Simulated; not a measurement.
# TbTeN3: one candidate of a structure search

Aim: relax a trial structure of TbTeN3 and see where it ends.

Program: an electronic-structure code. Level of theory: DFT PBE, scalar-relativistic, plane waves, PAW; 4f electrons in the core of a trivalent norm-conserving potential. These are calculated values, not measurements.

## 1. The structure to begin with

Symmetry: P4mm, No. 99, tetragonal system. Conventional cell: a = 4.118 Å, b = 4.118 Å, c = 4.570 Å, α = 90.00°, β = 90.00°, γ = 90.00°. Tb (site symmetry 4mm) has 8 N at 2.68 to 2.96 Å in its first shell of neighbours. Around Te (site symmetry 4mm) lie 5 N at 1.89 to 2.10 Å. N (site symmetry 2mm) has 2 Te at 2.10 Å and 2 Tb at 2.68 Å in its first shell of neighbours. N (site symmetry 4mm) is surrounded by 1 Te at 1.89 Å.

Structure file:

```
Tb Te N
1.0
     4.11785    0.00000    0.00000
     0.00000    4.11785    0.00000
     0.00000    0.00000    4.56969
Tb Te N
1 1 3
Direct
  0.50000 0.50000 0.32788
  0.00000 0.00000 0.79487
  0.00000 0.50000 0.70218
  0.50000 0.00000 0.70218
  0.00000 0.00000 0.20916
```

A structure generator made this guess: species swapped into a database cell of LaWN3 (P4mm, No. 99), with Tb on the La sites and Te on the W sites. Its size is a rough estimate.

## 2. A first look at the guess

Input file input.yaml:

```yaml
crystal:
  lattice:
    - [4.11785462, 0.0, 0.0]
    - [0.0, 4.11785462, 0.0]
    - [0.0, 0.0, 4.56968825]
  atoms:
    - { symbol: Tb, position: [0.5, 0.5, 0.32787961] }
    - { symbol: Te, position: [0.0, 0.0, 0.79486507] }
    - { symbol: "N", position: [0.0, 0.5, 0.70218331] }
    - { symbol: "N", position: [0.5, 0.0, 0.70218331] }
    - { symbol: "N", position: [0.0, 0.0, 0.2091587] }
basis:
  ecutwfc: 690
kpoints:
  mp_grid: { grid: [4, 4, 4] }
hamiltonian:
  xc: pbe
  pseudopotentials:
    kind: paw
    paw: { Tb: "pseudopotentials/pbe/nc/lanthanide_3plus/Tb.nc.paw" }
scf:
  occupations: { method: gaussian, width: 0.1 }
  lower_state_search: "off"
output:
  forces: true
  stress: true
  eigenvalues: true
```

Launch:

```
dft run input.yaml --threads 1 --pin off --max-ram 2560MiB --backend cpu --events-out ev --progress --plain --runs-dir out
```

Standard output, shortened:

```text
Warning: RAYON_NUM_THREADS=1 ignored (pool sized by the plan → 1); use --threads N
Tb: read from a norm-conserving record beside PAW files; such a site has no one-centre terms, and under a hybrid no exact exchange with its core (scaled_semilocal), whatever hamiltonian.pseudopotentials.frozen_core_exchange says
[...]
Pseudopotentials: kind: paw
Pseudopotential: Tb, nc, valence charge 11, recommended cutoff 680.284656 eV (normal), <dir>
Pseudopotential: Te, paw, valence charge 16, recommended cutoff 420 eV (normal), Te.paw
Pseudopotential: N, paw, valence charge 5, recommended cutoff 420 eV (normal), N.paw
Functional definition: PBE
[...]
Crystal: 5 atoms, lattice volume = 77.487 Å³
Basis set: ecut = 690 eV, 3163 PW (Γ), exchange–correlation on 72×72×80 points (8 copies of the dense FFT grid, shifted against one another)
Bands: 26, of which v1, the nominal top of the filled ones, is band 21 counted from 1 (20 counted from 0)
Symmetry: 8 space group operations
Space group: P4mm (ITA 99), of the structure as read, at distance tolerance 4.3e-5 Å
k-points: 18 of 64 (time reversal used)
[...]
SCF iter   1: F=—  HF=-9293.937114 eV  |F-HF|=—  |Δ(HF+E_count)|=         —  Δρ=1.14e-1  dr2=1.36e1  ethr=3.10e-3  ⟨swp⟩=5.8  Hψ=2205  notcnv=0
[...]
SCF iter   9: F=-9290.347217 eV  HF=-9290.347217 eV  |F-HF|=1.64e-9  |Δ(HF+E_count)|=   2.76e-8  Δρ=2.73e-6  dr2=8.09e-9  ethr=2.38e-10  ⟨swp⟩=11.1  Hψ=2440  notcnv=0
[...]
SCF converged after 9 iterations
Free energy (F): -9290.347217 eV
[...]
E sigma→0 (E₀):  -9290.342526 eV
Entropy (-TS):   -0.009383 eV (-1.877 meV/atom)
Fermi energy:    10.257793 eV
[...]
--- Forces (eV/Å), atoms counted from 1 ---
  atom   1  Tb     0.00000000     0.00000000     1.66705962
  atom   2  Te    -0.00000000     0.00000000    -0.79529862
  atom   3  N     -0.00000000     0.00000000    -1.23074135
  atom   4  N     -0.00000000     0.00000000    -1.23074135
  atom   5  N      0.00000000     0.00000000     1.58963207
[...]
--- Stress (GPa, compression-positive) ---
      -16.928874       0.000000      -0.000000
        0.000000     -16.928874       0.000000
       -0.000000       0.000000      -4.784394
  P = ⅓ Tr σ = -12.8807 GPa (-128.807 kbar)
--- Band table (eV; the first three rows and the last of 18) ---
  k-point 0: bands = ["-35.6238", "-28.0022", "-27.9853", "-27.9549", "-27.9419", "-27.9419", "-12.2740", "-12.1380", "-12.1380", "-6.7906", "-2.4787", "-1.9195", "3.5899", "3.5899", "3.7575", "6.3629", "9.1485", "9.1996", "9.1996", "9.6815", "9.7530", "9.7530", "13.0303", "13.1446", [...]
[...]
```

It took 6.8 s on 1 thread of Intel Xeon at 2.70GHz, shared host; peak memory 0.37 GiB.

Read-out: pressure -12.9 GPa, largest force 1.67 eV/Å, gap on this mesh none (metal). A cheap, loose relaxation comes first.

## 3. A loose first relaxation

input.yaml, as its differences from that of step 2:

```diff
@@ -27 +27,6 @@
   eigenvalues: true
+relax:
+  adjacent_minimum: "off"
+  f_tol: 0.04
+  max_steps: 70
+  cell: { stress_tol: 0.4 }
```

Launch:

```
dft run input.yaml --threads 1 --pin off --max-ram 2560MiB --backend cpu --events-out ev --progress --plain --runs-dir out
```

Standard output:

```text
Warning: RAYON_NUM_THREADS=1 ignored (pool sized by the plan → 1); use --threads N
Tb: read from a norm-conserving record beside PAW files; such a site has no one-centre terms, and under a hybrid no exact exchange with its core (scaled_semilocal), whatever hamiltonian.pseudopotentials.frozen_core_exchange says
Engine: dft, x86_64-unknown-linux-gnu
[... 5 set-up lines as earlier in the session ...]
  parameter kappa = 0.804
  parameter beta = 0.06672455060314922
  exchange = pbe_x(kappa = kappa, mu = beta*pi^2/3)
  correlation = pbe_c(beta = beta)
Crystal: 5 atoms, lattice volume = 77.487 Å³
Basis set: ecut = 690 eV, 3163 PW (Γ), exchange–correlation on 72×72×80 points (8 copies of the dense FFT grid, shifted against one another)
Bands: 26, of which v1, the nominal top of the filled ones, is band 21 counted from 1 (20 counted from 0)
[... 2 set-up lines as earlier in the session ...]
k-points: 18 of 64 (time reversal used)
Non-local potential: Tb, projectors of the file, l = 0: 2, l = 1: 2, l = 2: 2, l = 3: 1
Non-local potential: Te, projectors of the file, l = 0: 2, l = 1: 2, l = 2: 2, l = 3: 2
Non-local potential: N, projectors of the file, l = 0: 2, l = 1: 2, l = 2: 1
PAW form: soft (Blöchl's): semilocal exchange-correlation on the pseudo side does not see the compensation charge
PAW one-centre angular grid: Te, 590 points (default); XC on 64 Gauss nodes
PAW one-centre angular grid: N, 110 points (default); XC on 64 Gauss nodes
Initial density: superposition of atomic densities (chi_scale 0.1, normalization cell, long waves kept (reshape's long-wave potential 0.04 eV rms))
Initial wavefunctions: pseudopotential atomic-orbital guess
Functional: x = pbe(κ = 0.804, μ = 0.2195149727645171), c = pbe(β = 0.06672455060314922)
SCF iter   1: F=—  HF=-9293.937114 eV  |F-HF|=—  |Δ(HF+E_count)|=         —  Δρ=1.14e-1  dr2=1.36e1  ethr=3.10e-3  ⟨swp⟩=5.8  Hψ=2205  notcnv=0
preconditioner: auto → Resta (q_TF=auto, 2.464 Å⁻¹)  ε∞=3.9  [insulator: Δε(μ)=0.223 eV  Ē_g=13.613 eV  σ=0.100 eV  W_gap=0.77  n_scr=18 (ndim 8)  ℏωp=23.1 eV  f_vac=0.000  D(μ)=0.69/eV (n_scr^D=0)  ε∞_Penn≈3.9]
SCF iter   2: F=—  HF=-9290.709206 eV  |F-HF|=—  |Δ(HF+E_count)|=    3.23e0  Δρ=3.72e-2  dr2=1.53e0  ethr=3.10e-3  ⟨swp⟩=3.1  Hψ=1070  notcnv=0  defer=13
SCF iter   3: F=—  HF=-9290.358488 eV  |F-HF|=—  |Δ(HF+E_count)|=   3.51e-1  Δρ=1.41e-2  dr2=1.17e-1  ethr=3.10e-3  ⟨swp⟩=3.3  Hψ=840  notcnv=0  defer=13
SCF iter   4: F=—  HF=-9290.346306 eV  |F-HF|=—  |Δ(HF+E_count)|=   1.22e-2  Δρ=2.33e-3  dr2=5.72e-3  ethr=2.78e-4  ⟨swp⟩=3.0  Hψ=866  notcnv=0  defer=12
SCF iter   5: F=—  HF=-9290.347096 eV  |F-HF|=—  |Δ(HF+E_count)|=   7.90e-4  Δρ=6.83e-4  dr2=3.85e-4  ethr=1.36e-5  ⟨swp⟩=2.4  Hψ=723  notcnv=0  defer=12
SCF iter   6: F=—  HF=-9290.347342 eV  |F-HF|=—  |Δ(HF+E_count)|=   2.46e-4  Δρ=1.98e-4  dr2=2.90e-5  ethr=9.16e-7  ⟨swp⟩=2.2  Hψ=792  notcnv=0  defer=12
SCF iter   7: F=—  HF=-9290.347216 eV  |F-HF|=—  |Δ(HF+E_count)|=   1.26e-4  Δρ=4.99e-5  dr2=2.26e-6  ethr=6.91e-8  ⟨swp⟩=2.8  Hψ=849  notcnv=0  defer=12
SCF iter   8: F=—  HF=-9290.347217 eV  |F-HF|=—  |Δ(HF+E_count)|=   7.70e-7  Δρ=1.17e-5  dr2=1.26e-7  ethr=5.39e-9  ⟨swp⟩=2.8  Hψ=822  notcnv=0  defer=12
SCF iter   9: F=-9290.347217 eV  HF=-9290.347217 eV  |F-HF|=1.64e-9  |Δ(HF+E_count)|=   2.76e-8  Δρ=2.73e-6  dr2=8.09e-9  ethr=2.38e-10  ⟨swp⟩=11.1  Hψ=2440  notcnv=0
SCF 1 converged in 9 iterations: F = -9290.347217 eV  dr2 = 8.09e-9
relax step   1: F+E_penalty+E_count = -9290.34721691 eV  Δ(F+E_penalty+E_count) = +0.000e0 eV  max|allowed force component| = 1.667e0 eV/Å  Δτ_max = 0.0000 Å  P = -12.881 GPa  Ω = 77.487 Å³  (9 SCF iters, dr2 threshold 1.00e-7 eV, accepted)
Crystal: 5 atoms, lattice volume = 69.522 Å³
Basis set: ecut = 690 eV, 2847 PW (Γ), exchange–correlation on 72×72×80 points (8 copies of the dense FFT grid, shifted against one another)
Initial density: handed on by an earlier stage of this run
Initial wavefunctions: those handed on with the density
iter 1 solved again at ethr=2.10e-3 eV; its pass at ethr=3.10e-3 eV (dr2=8.80e-1 eV) is discarded
SCF iter   1: F=—  HF=-9291.508270 eV  |F-HF|=—  |Δ(HF+E_count)|=         —  Δρ=3.05e-2  dr2=8.87e-1  ethr=2.10e-3  ⟨swp⟩=1.1  Hψ=3130  notcnv=0
preconditioner: auto → Resta (q_TF=auto, 2.508 Å⁻¹)  ε∞=4.2  [insulator: Δε(μ)=0.191 eV  Ē_g=13.613 eV  σ=0.100 eV  W_gap=0.71  n_scr=18 (ndim 8)  ℏωp=24.4 eV  f_vac=0.004  D(μ)=0.69/eV (n_scr^D=0)  ε∞_Penn≈4.2]
SCF iter   2: F=—  HF=-9291.295088 eV  |F-HF|=—  |Δ(HF+E_count)|=   2.13e-1  Δρ=1.32e-2  dr2=1.81e-1  ethr=2.10e-3  ⟨swp⟩=2.3  Hψ=709  notcnv=0
preconditioner: auto → Kerker (q_TF=auto, 2.508 Å⁻¹)  [metal: Δε(μ)=0.099 eV  Ē_g=13.547 eV  σ=0.100 eV  W_gap=0.48  n_scr=18 (ndim 8)  ℏωp=24.4 eV  f_vac=0.003  D(μ)=1.06/eV (n_scr^D=6)]
SCF iter   3: F=—  HF=-9291.245702 eV  |F-HF|=—  |Δ(HF+E_count)|=   4.94e-2  Δρ=2.82e-3  dr2=7.72e-3  ethr=4.30e-4  ⟨swp⟩=2.6  Hψ=806  notcnv=0  defer=8
SCF iter   4: F=—  HF=-9291.245024 eV  |F-HF|=—  |Δ(HF+E_count)|=   6.78e-4  Δρ=8.08e-4  dr2=6.92e-4  ethr=1.84e-5  ⟨swp⟩=2.5  Hψ=799  notcnv=0  defer=8
SCF iter   5: F=—  HF=-9291.245235 eV  |F-HF|=—  |Δ(HF+E_count)|=   2.11e-4  Δρ=2.67e-4  dr2=8.46e-5  ethr=1.65e-6  ⟨swp⟩=2.2  Hψ=664  notcnv=0  defer=8
SCF iter   6: F=—  HF=-9291.245214 eV  |F-HF|=—  |Δ(HF+E_count)|=   2.07e-5  Δρ=1.01e-4  dr2=1.62e-5  ethr=2.01e-7  ⟨swp⟩=2.2  Hψ=697  notcnv=0  defer=8
SCF iter   7: F=—  HF=-9291.245217 eV  |F-HF|=—  |Δ(HF+E_count)|=   3.15e-6  Δρ=3.64e-5  dr2=1.62e-6  ethr=3.86e-8  ⟨swp⟩=2.2  Hψ=678  notcnv=0  defer=8
SCF iter   8: F=-9291.245218 eV  HF=-9291.245218 eV  |F-HF|=1.90e-8  |Δ(HF+E_count)|=   2.50e-7  Δρ=1.06e-5  dr2=8.76e-8  ethr=1.19e-9  ⟨swp⟩=10.2  Hψ=2491  notcnv=0
SCF 2 converged in 8 iterations: F = -9291.245218 eV  dr2 = 8.76e-8
relax step   2: F+E_penalty+E_count = -9291.24521776 eV  Δ(F+E_penalty+E_count) = -8.980e-1 eV  max|allowed force component| = 4.588e-1 eV/Å  Δτ_max = 0.1949 Å  P = +0.499 GPa  Ω = 69.522 Å³  energy of the carried Pulay correction = +3.161e-4 eV  (8 SCF iters, dr2 threshold 5.00e-7 eV, accepted)
Crystal: 5 atoms, lattice volume = 68.093 Å³
Basis set: ecut = 690 eV, 2823 PW (Γ), exchange–correlation on 72×72×80 points (8 copies of the dense FFT grid, shifted against one another)
iter 1 solved again at ethr=1.27e-4 eV; its pass at ethr=3.10e-3 eV (dr2=5.32e-2 eV) is discarded
SCF iter   1: F=—  HF=-9291.418532 eV  |F-HF|=—  |Δ(HF+E_count)|=         —  Δρ=1.22e-2  dr2=5.35e-2  ethr=1.27e-4  ⟨swp⟩=1.9  Hψ=2985  notcnv=0
preconditioner: auto → Resta (q_TF=auto, 2.517 Å⁻¹)  ε∞=4.3  [insulator: Δε(μ)=0.329 eV  Ē_g=13.467 eV  σ=0.100 eV  W_gap=0.68  n_scr=18 (ndim 8)  ℏωp=24.6 eV  f_vac=0.006  D(μ)=0.60/eV (n_scr^D=0)  ε∞_Penn≈4.3]
SCF iter   2: F=—  HF=-9291.407624 eV  |F-HF|=—  |Δ(HF+E_count)|=   1.09e-2  Δρ=5.77e-3  dr2=1.25e-2  ethr=1.27e-4  ⟨swp⟩=2.1  Hψ=634  notcnv=0
SCF iter   3: F=—  HF=-9291.406082 eV  |F-HF|=—  |Δ(HF+E_count)|=   1.54e-3  Δρ=9.03e-4  dr2=3.91e-4  ethr=2.98e-5  ⟨swp⟩=2.0  Hψ=817  notcnv=0
SCF iter   4: F=—  HF=-9291.406212 eV  |F-HF|=—  |Δ(HF+E_count)|=   1.30e-4  Δρ=2.06e-4  dr2=3.66e-5  ethr=9.31e-7  ⟨swp⟩=2.8  Hψ=807  notcnv=0
SCF iter   5: F=—  HF=-9291.406222 eV  |F-HF|=—  |Δ(HF+E_count)|=   9.87e-6  Δρ=5.99e-5  dr2=2.24e-6  ethr=8.72e-8  ⟨swp⟩=2.7  Hψ=779  notcnv=0
SCF iter   6: F=-9291.406224 eV  HF=-9291.406224 eV  |F-HF|=8.11e-8  |Δ(HF+E_count)|=   1.67e-6  Δρ=1.20e-5  dr2=1.25e-7  ethr=1.19e-9  ⟨swp⟩=7.5  Hψ=2437  notcnv=0
SCF 3 converged in 6 iterations: F = -9291.406224 eV  dr2 = 1.25e-7
relax step   3: F+E_penalty+E_count = -9291.40622392 eV  Δ(F+E_penalty+E_count) = -1.610e-1 eV  max|allowed force component| = 9.354e-1 eV/Å  Δτ_max = 0.0881 Å  P = +2.018 GPa  Ω = 68.093 Å³  energy of the carried Pulay correction = +3.766e-4 eV  (6 SCF iters, dr2 threshold 5.00e-7 eV, accepted)
[... 12 lines left out ...]
relax step   4: F+E_penalty+E_count = -9291.62992372 eV  Δ(F+E_penalty+E_count) = -2.237e-1 eV  max|allowed force component| = 8.427e-1 eV/Å  Δτ_max = 0.0630 Å  P = +3.782 GPa  Ω = 68.405 Å³  energy of the carried Pulay correction = +3.632e-4 eV  (7 SCF iters, dr2 threshold 5.00e-7 eV, accepted)
[... 13 lines left out ...]
relax step   5: F+E_penalty+E_count = -9291.80126843 eV  Δ(F+E_penalty+E_count) = -1.713e-1 eV  max|allowed force component| = 4.394e-1 eV/Å  Δτ_max = 0.1146 Å  P = +4.116 GPa  Ω = 70.546 Å³  energy of the carried Pulay correction = +2.736e-4 eV  (8 SCF iters, dr2 threshold 5.00e-7 eV, accepted)
[... 12 lines left out ...]
relax step   6: F+E_penalty+E_count = -9291.83403566 eV  Δ(F+E_penalty+E_count) = -3.277e-2 eV  max|allowed force component| = 3.038e-1 eV/Å  Δτ_max = 0.0122 Å  P = +1.286 GPa  Ω = 72.074 Å³  energy of the carried Pulay correction = +2.112e-4 eV  (7 SCF iters, dr2 threshold 5.00e-7 eV, accepted)
[... 11 lines left out ...]
relax step   7: F+E_penalty+E_count = -9291.83888549 eV  Δ(F+E_penalty+E_count) = -4.850e-3 eV  max|allowed force component| = 2.853e-2 eV/Å  Δτ_max = 0.0071 Å  P = +0.038 GPa  Ω = 72.895 Å³  energy of the carried Pulay correction = +1.782e-4 eV  (6 SCF iters, dr2 threshold 5.00e-7 eV, accepted)
Basis set: ecut = 690 eV, 2979 PW (Γ), exchange–correlation on 72×72×90 points (8 copies of the dense FFT grid, shifted against one another)
Initial wavefunctions: pseudopotential atomic-orbital guess (no wavefunctions were taken with the density)
iter 1 solved again at ethr=1.14e-7 eV; its pass at ethr=3.10e-3 eV (dr2=4.81e-5 eV) is discarded
SCF iter   1: F=—  HF=-9291.840902 eV  |F-HF|=—  |Δ(HF+E_count)|=         —  Δρ=2.55e-4  dr2=3.50e-6  ethr=1.14e-7  ⟨swp⟩=6.0  Hψ=3953  notcnv=0
preconditioner: auto → Resta (q_TF=auto, 2.489 Å⁻¹)  ε∞=4.2  [insulator: Δε(μ)=0.670 eV  Ē_g=13.394 eV  σ=0.100 eV  W_gap=1.00  n_scr=20 (ndim 8)  ℏωp=23.8 eV  f_vac=0.026  D(μ)=0.00/eV (n_scr^D=0)  ε∞_Penn≈4.2]
SCF iter   2: F=—  HF=-9291.840912 eV  |F-HF|=—  |Δ(HF+E_count)|=   1.00e-5  Δρ=1.33e-4  dr2=1.00e-6  ethr=8.33e-9  ⟨swp⟩=2.0  Hψ=645  notcnv=0
SCF iter   3: F=—  HF=-9291.840926 eV  |F-HF|=—  |Δ(HF+E_count)|=   1.35e-5  Δρ=6.38e-6  dr2=4.36e-8  ethr=2.38e-9  ⟨swp⟩=2.1  Hψ=825  notcnv=0
SCF iter   4: F=—  HF=-9291.840926 eV  |F-HF|=—  |Δ(HF+E_count)|=   1.59e-8  Δρ=3.80e-6  dr2=1.37e-8  ethr=1.04e-10  ⟨swp⟩=3.1  Hψ=741  notcnv=0
SCF iter   5: F=—  HF=-9291.840926 eV  |F-HF|=—  |Δ(HF+E_count)|=   1.52e-8  Δρ=3.13e-6  dr2=9.20e-9  ethr=3.27e-11  ⟨swp⟩=2.5  Hψ=683  notcnv=0
SCF iter   6: F=-9291.840926 eV  HF=-9291.840926 eV  |F-HF|=2.00e-10  |Δ(HF+E_count)|=   1.90e-9  Δρ=6.83e-7  dr2=4.32e-10  ethr=7.62e-12  ⟨swp⟩=5.1  Hψ=2221  notcnv=0
SCF 8 converged in 6 iterations: F = -9291.840926 eV  dr2 = 4.32e-10
relax step   8: F+E_penalty+E_count = -9291.84092572 eV  Δ(F+E_penalty+E_count) = -2.040e-3 eV  max|allowed force component| = 2.898e-2 eV/Å  Δτ_max = 0.0000 Å  P = +0.091 GPa  Ω = 72.895 Å³  stress off target by 1.13e-1 GPa  SCF on the basis re-selected at this cell (its energy is not comparable with the rows above)  (6 SCF iters)
basis re-selected at this cell: Δ(F+E_penalty+E_count) = -2.040e-3 eV, ΔP = +0.053 GPa vs the last step (what re-selecting the basis moved, of the pressure what is left beyond the Pulay correction that the steps carried, after the strain that the cell walked since its last selection, with what the two solves' SCF thresholds leave and, on support functions, any second-order correction that the steps lacked; it is no measure of the basis error at this ecutwfc). The dense FFT grid was sized anew with the basis: this SCF ran on 36×36×45 points, the steps before it on 36×36×40, so part of this shift can come from that change (see relax.cell in the input reference). This SCF's stress stands 1.13e-1 GPa from its target on what of the cell is left free (relax.cell.stress_tol is 4.00e-1 GPa) and its largest allowed force component is 2.90e-2 eV/Å (relax.f_tol is 4.00e-2 eV/Å): within both
SCF converged after 6 iterations
Free energy (F): -9291.840926 eV
Harris-Foulkes:  -9291.840926 eV  (|F-HF|=2.00e-10)
Internal energy: -9291.840926 eV  (E = F + TS)
E sigma→0 (E₀):  -9291.840926 eV
Entropy (-TS):   -0.000000 eV (-0.000 meV/atom)
Fermi energy:    11.502517 eV
--- Per-component energies (eV) ---
  E_band       = -283.457245
  E_kinetic    = 852.344252
  E_local      = -2338.266368  (includes V_loc(G=0)·N_el)
  E_nonlocal   = -139.091152
  E_hartree    = 1157.136450
  E_xc         = -598.504874
  E_vxc        = -531.698601  (∫ρ·V_xc dr)
  E_paw        = -5046.627712  (= ΣΔE_a)
  E_vpaw       = -441.018969  (= ΣTr[D̂ρ^β])
  E_aug_tail   = 0.000050  (compensation charges beyond the density's cutoff)
  E_ewald      = -3178.831572
  E_smearing   = -0.000000  (= −TS)
  E_closure    = 0.000000  (closes the sum)
  Σ components = -9291.840926   (vs F -9291.840926, Δ=0.00e0)
--- Forces (eV/Å), atoms counted from 1 ---
  atom   1  Tb    -0.00000000     0.00000000     0.01380702
  atom   2  Te    -0.00000000     0.00000000    -0.00775586
  atom   3  N      0.00000000     0.00000000     0.01146308
  atom   4  N     -0.00000000    -0.00000000     0.01146308
  atom   5  N      0.00000000     0.00000000    -0.02898483
  max |Σ_I F_I| component: 7.51e-6 eV/Å
--- Stress (GPa, compression-positive) ---
        0.113125      -0.000000      -0.000000
       -0.000000       0.113125       0.000000
       -0.000000       0.000000       0.048156
  P = ⅓ Tr σ = 0.0915 GPa (0.915 kbar)
--- Band table (eV; the first three rows and the last of 18) ---
  k-point 0: bands = ["-33.4872", "-27.2515", "-27.2270", "-27.2065", "-27.2065", "-27.1888", "-10.5169", "-10.1066", "-10.1066", "-6.4526", "-2.1993", "-1.1741", "3.3403", "4.6099", "4.6099", "9.0821", "9.2939", "9.5919", "9.5919", "10.1950", "10.8974", "10.8974", "13.4708", "15.2971", "15.6430", "16.0220"]
  k-point 1: bands = ["-33.4871", "-27.2515", "-27.2270", "-27.2065", "-27.2065", "-27.1888", "-10.5447", "-10.1057", "-10.1057", "-6.2960", "-2.5633", "-1.1697", "3.9833", "4.5889", "4.5889", "8.4111", "8.9643", "9.7035", "9.7035", "10.5338", "10.7097", "10.7097", "14.0863", "15.8009", "15.9426", "16.3975"]
  k-point 2: bands = ["-33.4870", "-27.2514", "-27.2270", "-27.2066", "-27.2066", "-27.1888", "-10.5718", "-10.1047", "-10.1047", "-6.1201", "-2.9167", "-1.1654", "4.5680", "4.5680", "4.7977", "7.4585", "8.8546", "9.8836", "9.8836", "10.4550", "10.4550", "10.8971", "14.5293", "16.4069", "16.4275", "16.6263"]
  k-point 17: bands = ["-33.4636", "-27.2431", "-27.2093", "-27.2093", "-27.2017", "-27.1945", "-10.4270", "-10.4270", "-10.3158", "-3.7024", "-2.9774", "-2.9774", "-0.9658", "7.1177", "7.3325", "7.3325", "7.5250", "9.6712", "9.6712", "10.4856", "11.8467", "12.1038", "14.8114", "16.0581", "16.0581", "17.8518"]
--- Relaxed structure (7 steps of the walk, 7 accepted, 1 SCFs on fresh bases) ---
  F+E_penalty+E_count = -9291.84092572 eV   max|allowed force component| = 2.898e-2 eV/Å   (the final SCF, on the basis selected at the relaxed cell)
  cell:  # Å, volume = 72.8951 Å³
    - [3.7655696476506746, 7.440954049122637e-34, -1.2649621883508483e-32]
    - [7.440954049122637e-34, 3.7655696476506746, 0.0]
    - [-1.4037607886218086e-32, 0.0, 5.140877022019918]
  atoms:
    - { symbol: Tb, position: [0.49999999999999994, 0.49999999999999994, 0.37996510154828383] }
    - { symbol: Te, position: [1.987734638297109e-34, -1.3177747429038154e-82, 0.8236249587036889] }
    - { symbol: N, position: [-2.92313917396632e-34, 0.49999999999999994, 0.6661665180305552] }
    - { symbol: N, position: [0.49999999999999994, -4.907306243767237e-67, 0.6661665180305552] }
    - { symbol: N, position: [-2.4554369061317138e-34, -3.2944368572595385e-83, 0.20034690368691685] }
```

Wall time 61 s (1 thread of Intel Xeon at 2.70GHz, shared host); peak memory 0.4 GiB.

Step by step:

```csv
step,energy from step 1 (eV/cell),largest force component (eV/Å),pressure (GPa),volume (Å³)
1,0.0000,1.6671,-12.88,77.49
2,-0.8980,0.4588,0.50,69.52
3,-1.0590,0.9354,2.02,68.09
4,-1.2827,0.8427,3.78,68.41
5,-1.4541,0.4394,4.12,70.55
6,-1.4868,0.3038,1.29,72.07
7,-1.4917,0.0285,0.04,72.90
8,-1.4937,0.0290,0.09,72.90
```

Step 1 is the start. Step 8 repeats the geometry before it on a plane-wave basis chosen anew for that cell, so its energy need not be comparable with the rows above.

|  | before | after | change |
| --- | --- | --- | --- |
| a (Å) | 4.118 | 3.766 | -8.6 % |
| b (Å) | 4.118 | 3.766 | -8.6 % |
| c (Å) | 4.570 | 5.141 | +12.5 % |
| volume (Å³/atom) | 15.50 | 14.58 | -5.9 % |
| shortest distance (Å) | 1.893 | 1.937 | +2.3 % |
| space group (0.01 Å) | P4mm | P4mm | same |

Forces and stress were held to the start's 8 operations: a distortion of lower symmetry was not tested.

[end of part 1 of 2]
